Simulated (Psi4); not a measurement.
# TPSSh/def2-TZVP run of CSeO (SMILES O=C=[Se])

What is the vertical singlet–triplet gap of CSeO at TPSSh/def2-TZVP? 

The results are computed with Psi4 1.11.

**What was measured.**

From NIST CCCBDB, for the gas: dipole moment 0.75 D.

How close the calculation comes is told below.

### 1 The structure to begin with

CSeO: 3 atoms, total charge 0, spin state singlet. SMILES: `O=C=[Se]`. The shape is that of a PBE0-D4/def2-TZVP optimisation.

Bond lengths: O1–C2 1.149 Å, C2–Se3 1.707 Å. Angles: O1–C2–Se3 180.0°.

### 2 Energy and gradient at TPSSh/def2-TZVP

Input file cose.xyz:

```xyz
3
COSe
O     -0.819960     0.994920    -0.346520
C     -0.114120     0.138480    -0.048230
Se     0.934090    -1.133390     0.394750
```

Input file run.py:

```python
import psi4

psi4.set_memory(2200000000)
psi4.set_num_threads(1)
psi4.core.set_output_file('output.dat', False)

with open('cose.xyz') as f:
    atoms = ''.join(f.readlines()[2:])
mol = psi4.geometry('0 1\n' + atoms + 'symmetry c1')

options = {'basis': 'def2-TZVP', 'puream': True, 'e_convergence': 1e-09, 'd_convergence': 1e-08, 'scf_type': 'pk', 'dft_radial_points': 99, 'dft_spherical_points': 590}
psi4.set_options(options)

e, wfn = psi4.gradient("tpssh", molecule=mol, return_wfn=True)
psi4.oeprop(wfn, "DIPOLE", "QUADRUPOLE", "WIBERG_LOWDIN_INDICES", title="TPSSH")
print('gradient / Eh bohr^-1')
print(e.np.round(6))
print(f'energy = {wfn.energy():.10f} Eh')
for k, v in sorted(psi4.core.scalar_variables().items()):
    print(f'{k:45s} {v:18.10f}')
```

Launch:

```
$ python run.py
```

output.dat, cut to the lines that bear on the results:

```text
[...]
  Running in c1 symmetry.
[...]
  Nuclear repulsion =  135.757233553286994
[...]
  Multiplicity = 1
[...]
  Nalpha       = 24
  Nbeta        = 24
[...]
    Number of basis functions: 110
[...]
   @RKS iter   1: -2514.12803959513167   -1.86082e+00   1.96220e-02 DIIS/ADIIS
[...]
   @RKS iter  11: -2514.87710949394614   -5.91172e-12   8.47231e-09 DIIS
[...]
    Orbital Energies [Eh]
    ---------------------
    Doubly Occupied:
       1A   -453.625018     2A    -57.878789     3A    -51.902457
       4A    -51.899733     5A    -51.899733     6A    -19.144368
       7A    -10.268140     8A     -7.766463     9A     -5.706077
      10A     -5.696397    11A     -5.696397    12A     -2.069007
      13A     -2.064746    14A     -2.064746    15A     -2.057014
      16A     -2.057013    17A     -1.125642    18A     -0.758312
      19A     -0.536955    20A     -0.461150    21A     -0.461150
      22A     -0.445105    23A     -0.274045    24A     -0.274045
[...]
  @RKS Final Energy: -2514.87710949394614
   => Energetics <=
    Nuclear Repulsion Energy =            135.7572335532869943
    One-Electron Energy =               -3767.1704916917001356
    Two-Electron Energy =                1207.7105786064651056
    DFT Exchange-Correlation Energy =     -91.1744299619975607
    Empirical Dispersion Energy =           0.0000000000000000
    VV10 Nonlocal Energy =                  0.0000000000000000
    Total Energy =                      -2514.8771094939456816
[...]
  -Total Gradient:
     Atom            X                  Y                   Z
    ------   -----------------  -----------------  -----------------
       1       -0.000000253763    -0.000000041535    -0.015952791243
       2        0.000000408152     0.000000066805     0.011924957271
       3       -0.000000154588    -0.000000025304     0.004021565017
[...]
 Multipole Moments:
 ------------------------------------------------------------------------------------
     Multipole            Electronic (a.u.)      Nuclear  (a.u.)        Total (a.u.)
 ------------------------------------------------------------------------------------
 L = 1.  Multiply by 2.5417464519 to convert [e a0] to [Debye]
 Dipole X            :         -0.0000208            0.0000204           -0.0000004
 Dipole Y            :         -0.0000034            0.0000033           -0.0000001
 Dipole Z            :         -7.1823043            6.9137847           -0.2685197
 Magnitude           :                                                    0.2685197
 L = 2.  Multiply by 1.3450342976 to convert [e a0^2] to [Debye ang]
 Quadrupole XX       :        -21.3520437            0.0000000          -21.3520437
 Quadrupole XY       :         -0.0000000            0.0000000           -0.0000000
[...]
```

Standard output:

```text
gradient / Eh bohr^-1
[[-0.       -0.       -0.015953]
 [ 0.        0.        0.011925]
 [-0.       -0.        0.004022]]
energy = -2514.8771094939 Eh
CURRENT ENERGY                                  -2514.8771094939
CURRENT REFERENCE ENERGY                        -2514.8771094939
DD SOLVATION ENERGY                                 0.0000000000
DFT FUNCTIONAL TOTAL ENERGY                     -2514.8771094939
DFT TOTAL ENERGY                                -2514.8771094939
DFT VV10 ENERGY                                     0.0000000000
DFT XC ENERGY                                     -91.1744299620
GRID ELECTRONS ALPHA                               24.0000000037
GRID ELECTRONS BETA                                24.0000000037
GRID ELECTRONS TOTAL                               48.0000000074
NUCLEAR REPULSION ENERGY                          135.7572335533
ONE-ELECTRON ENERGY                             -3767.1704916917
PCM POLARIZATION ENERGY                             0.0000000000
PE ENERGY                                           0.0000000000
SCF ITERATION ENERGY                            -2514.8771094939
SCF ITERATIONS                                     11.0000000000
SCF TOTAL ENERGY                                -2514.8771094939
TWO-ELECTRON ENERGY                              1207.7105786065
XC GRID RADIAL POINTS                              99.0000000000
XC GRID SPHERICAL POINTS                          590.0000000000
XC GRID TOTAL POINTS                           165649.0000000000
```

Wall time 61 s (1 thread of AMD EPYC 7R43 (Zen 3), shared host); peak memory 0.87 GiB.

### 3 The triplet at the same level

Input file job.dat:

```
memory 2200 mb

molecule {
  0 3
  O     -0.819960     0.994920    -0.346520
  C     -0.114120     0.138480    -0.048230
  Se     0.934090    -1.133390     0.394750
  units angstrom
  symmetry c1
  no_reorient
  no_com
}

set basis def2-TZVP
set reference uks
set puream true
set e_convergence 1e-09
set d_convergence 1e-08
set scf_type pk
set dft_radial_points 99
set dft_spherical_points 590
set maxiter 100

energy_value, wavefunction = gradient('tpssh', return_wfn=True)
oeprop(wavefunction, 'LOWDIN_CHARGES', 'DIPOLE', 'MAYER_INDICES', title='TPSSH')
```

Launch:

```
$ psi4 job.dat job.out -n 1
```

job.out, cut to the lines that bear on the results:

```text
[...]
  Running in c1 symmetry.
[...]
  Nuclear repulsion =  135.757233553286937
[...]
  Multiplicity = 3
[...]
  Nalpha       = 25
  Nbeta        = 23
[...]
    Number of basis functions: 110
[...]
   @UKS iter   1: -2513.98435350482941   -1.71713e+00   1.91148e-02 DIIS/ADIIS
[...]
   @UKS iter  15: -2514.71154024085445   -1.86446e-11   8.39114e-09 DIIS
[...]
   @S^2 Observed:                2.007296785E+00
[...]
  @UKS Final Energy: -2514.71154024085445
   => Energetics <=
    Nuclear Repulsion Energy =            135.7572335532869374
    One-Electron Energy =               -3766.2964784725545542
    Two-Electron Energy =                1207.0517413947882233
    DFT Exchange-Correlation Energy =     -91.2240367163747266
    Empirical Dispersion Energy =           0.0000000000000000
    VV10 Nonlocal Energy =                  0.0000000000000000
    Total Energy =                      -2514.7115402408544469
[...]
  -Total Gradient:
     Atom            X                  Y                   Z
    ------   -----------------  -----------------  -----------------
       1        0.070851819808    -0.085967801819     0.029941422945
       2       -0.033450520811     0.040585283305    -0.014134892563
       3       -0.037397460635     0.045377861105    -0.015804908241
[...]
 Multipole Moments:
 ------------------------------------------------------------------------------------
     Multipole            Electronic (a.u.)      Nuclear  (a.u.)        Total (a.u.)
 ------------------------------------------------------------------------------------
 L = 1.  Multiply by 2.5417464519 to convert [e a0] to [Debye]
 Dipole X            :        -45.8406173           46.3259935            0.4853761
 Dipole Y            :         55.6210000          -56.2099414           -0.5889414
 Dipole Z            :        -19.3723642           19.5774871            0.2051229
 Magnitude           :                                                    0.7902641
[...]
```

It took 89 s on 1 thread of AMD EPYC 7R43 (Zen 3), shared host; peak memory 0.86 GiB.

### 4 What came out

At TPSSh/def2-TZVP:

| quantity | value |
| --- | --- |
| singlet: total energy | -2514.87711 Eh |
| singlet: dipole moment | 0.68 D |
| singlet: HOMO energy | -7.46 eV |
| singlet: LUMO energy | -1.48 eV |
| singlet: HOMO–LUMO gap | 5.98 eV |
| singlet: largest force on an atom | 0.820 eV/Å |
| triplet: total energy | -2514.71154 Eh |
| triplet: dipole moment | 2.01 D |
| triplet: HOMO energy (highest over α and β) | -2.90 eV |
| triplet: ⟨S²⟩ | 2.007 |
| triplet: largest force on an atom | 5.932 eV/Å |
| vertical energy of the triplet above the singlet | 4.505 eV |

**Reading.** At this shape the triplet lies 4.51 eV (435 kJ/mol) above the singlet. The largest force (singlet) is 0.82 eV/Å: the shape isn't a stationary point for this species at this level. At TPSSh/def2-TZVP: The measured dipole moment is 0.75 D (NIST CCCBDB); the computed value is 0.07 D (9 %) too low.
